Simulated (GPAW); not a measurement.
RuW, 2 atoms in the cell. It takes space group P-6m2 (No. 187, hexagonal). Conventional cell: a = 2.767 Å, b = 2.767 Å, c = 4.462 Å, α = 90.00°, β = 90.00°, γ = 120.00°. W (site symmetry -6m2) has 6 Ru at 2.74 Å and 6 W at 2.77 Å as nearest neighbours. Ru (site symmetry -6m2) has 6 W at 2.74 Å and 6 Ru at 2.77 Å as nearest neighbours. The cell comes from a database or a generator and needn't be the stable form of this composition.

- Program: GPAW 26.7.0
- Task: relaxation of cell and atoms
- Functional: PBEsol
- Potentials or basis: PAW data sets generated in the run's folder for this functional
- Cutoff: 600 eV
- Basis: pw
- k mesh: 8 × 8 × 5
- Occupations: fermi-dirac, width 0.05 eV
- Spin: no spin polarisation
- Maxiter: 150
- Optimizer: BFGS
- Fmax: 0.02 eV/Å
- Max steps: 60
- Convergence: density=1e-05 forces=0.0001

Potentials or basis: PAW data sets generated in the run's folder for this functional, pw.

The run is started by

```bash
$ gpaw-setup -f PBEsol Ru W
$ OMP_NUM_THREADS=1 python run.py
```

Hardware: 1 thread of Intel(R) Xeon(R) Processor @ 2.50GHz (Skylake/Cascade Lake) (shared host).

**Question.** How long does it take, and how much memory?

**Answer.** It took 120 s on 1 thread of Intel(R) Xeon(R) Processor @ 2.50GHz (Skylake/Cascade Lake), on a shared host, peak memory 0.24 GiB. Counts: scf iterations 48, plane waves 1014, bands 28, k points 30, ion steps 5.
